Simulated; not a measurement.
# SnSb4: one candidate of a structure search

Where does this trial cell of SnSb4 go when cell and atoms are let free?

Method: DFT PBE, scalar-relativistic, plane waves, PAW.

3 further runs of the same task are left out: 2 that didn't finish, 1 set aside as unsound or not needed.

### 1 The system as given

The structure is cubic, space group I-43m (No. 217). Conventional cell: a = 7.085 Å, b = 7.085 Å, c = 7.085 Å, α = 90.00°, β = 90.00°, γ = 90.00°. Sn (site symmetry -43m) is surrounded by 4 Sb at 2.10 Å. Sb (site symmetry 3m) is surrounded by 1 Sn at 2.10 Å.

As a file:

```cif
data_structure
_symmetry_space_group_name_H-M 'P 1'
_symmetry_Int_Tables_number 1
_cell_length_a 6.1360
_cell_length_b 6.1360
_cell_length_c 6.1360
_cell_angle_alpha 109.471
_cell_angle_beta 109.471
_cell_angle_gamma 109.471
_cell_volume 177.84
loop_
_atom_site_label
_atom_site_type_symbol
_atom_site_fract_x
_atom_site_fract_y
_atom_site_fract_z
_atom_site_occupancy
Sn1 Sn 0.00000 0.00000 0.00000 1
Sb1 Sb 0.00000 0.65750 0.00000 1
Sb2 Sb 0.34250 0.34250 0.34250 1
Sb3 Sb 0.00000 0.00000 0.65750 1
Sb4 Sb 0.65750 0.00000 0.00000 1
```

The cell is invented: species swapped into a database cell of SiF4 (I-43m, No. 217), with Sn on the Si sites and Sb on the F sites. Lengths come from tabulated atomic sizes and are only a guess.

### 2 A first look at the guess

File input.yaml:

```yaml
crystal:
  lattice:
    - [-3.54259582, 3.54259582, 3.54259582]
    - [3.54259582, -3.54259582, 3.54259582]
    - [3.54259582, 3.54259582, -3.54259582]
  atoms:
    - { symbol: Sn, position: [0.0, 0.0, 0.0] }
    - { symbol: Sb, position: [0.0, 0.65750057, 0.0] }
    - { symbol: Sb, position: [0.34249943, 0.34249943, 0.34249943] }
    - { symbol: Sb, position: [0.0, 0.0, 0.65750057] }
    - { symbol: Sb, position: [0.65750057, 0.0, 0.0] }
basis:
  ecutwfc: 420
kpoints:
  mp_grid: { grid: [4, 4, 4] }
hamiltonian:
  xc: pbe
scf:
  occupations: { method: gaussian, width: 0.1 }
  lower_state_search: "off"
output:
  forces: true
  stress: true
  eigenvalues: true
```

Started as:

```
dft run input.yaml --threads 1 --pin off --max-ram 2048MiB --backend cpu --events-out ev --progress --plain --runs-dir out
```

Output (excerpt; [...] marks lines left out):

```text
[...]
SCF converged after 7 iterations
Free energy (F): -31941.368759 eV
[...]
E sigma→0 (E₀):  -31941.356287 eV
Entropy (-TS):   -0.024944 eV (-4.989 meV/atom)
Fermi energy:    7.381145 eV
[...]
--- Forces (eV/Å), atoms counted from 1 ---
  atom   1  Sn     0.00000000     0.00000000     0.00000000
  atom   2  Sb   -10.81507598    10.81507598   -10.81507598
  atom   3  Sb    10.81507598    10.81507598    10.81507598
  atom   4  Sb   -10.81507598   -10.81507598    10.81507598
  atom   5  Sb    10.81507598   -10.81507598   -10.81507598
[...]
--- Stress (GPa, compression-positive) ---
       42.836988      -0.000000       0.000000
       -0.000000      42.836988      -0.000000
        0.000000      -0.000000      42.836988
  P = ⅓ Tr σ = 42.8370 GPa (428.370 kbar)
--- Band table (eV; the first three rows and the last of 8) ---
[...]
```

Wall time 5 s (1 thread of Arm Neoverse V2, shared host); peak memory 0.39 GiB.

From the probe: pressure 42.8 GPa, largest force 18.73 eV/Å, gap on this mesh none (metal). A cheap, loose relaxation comes first.

(Continued in part 2 of 3.)
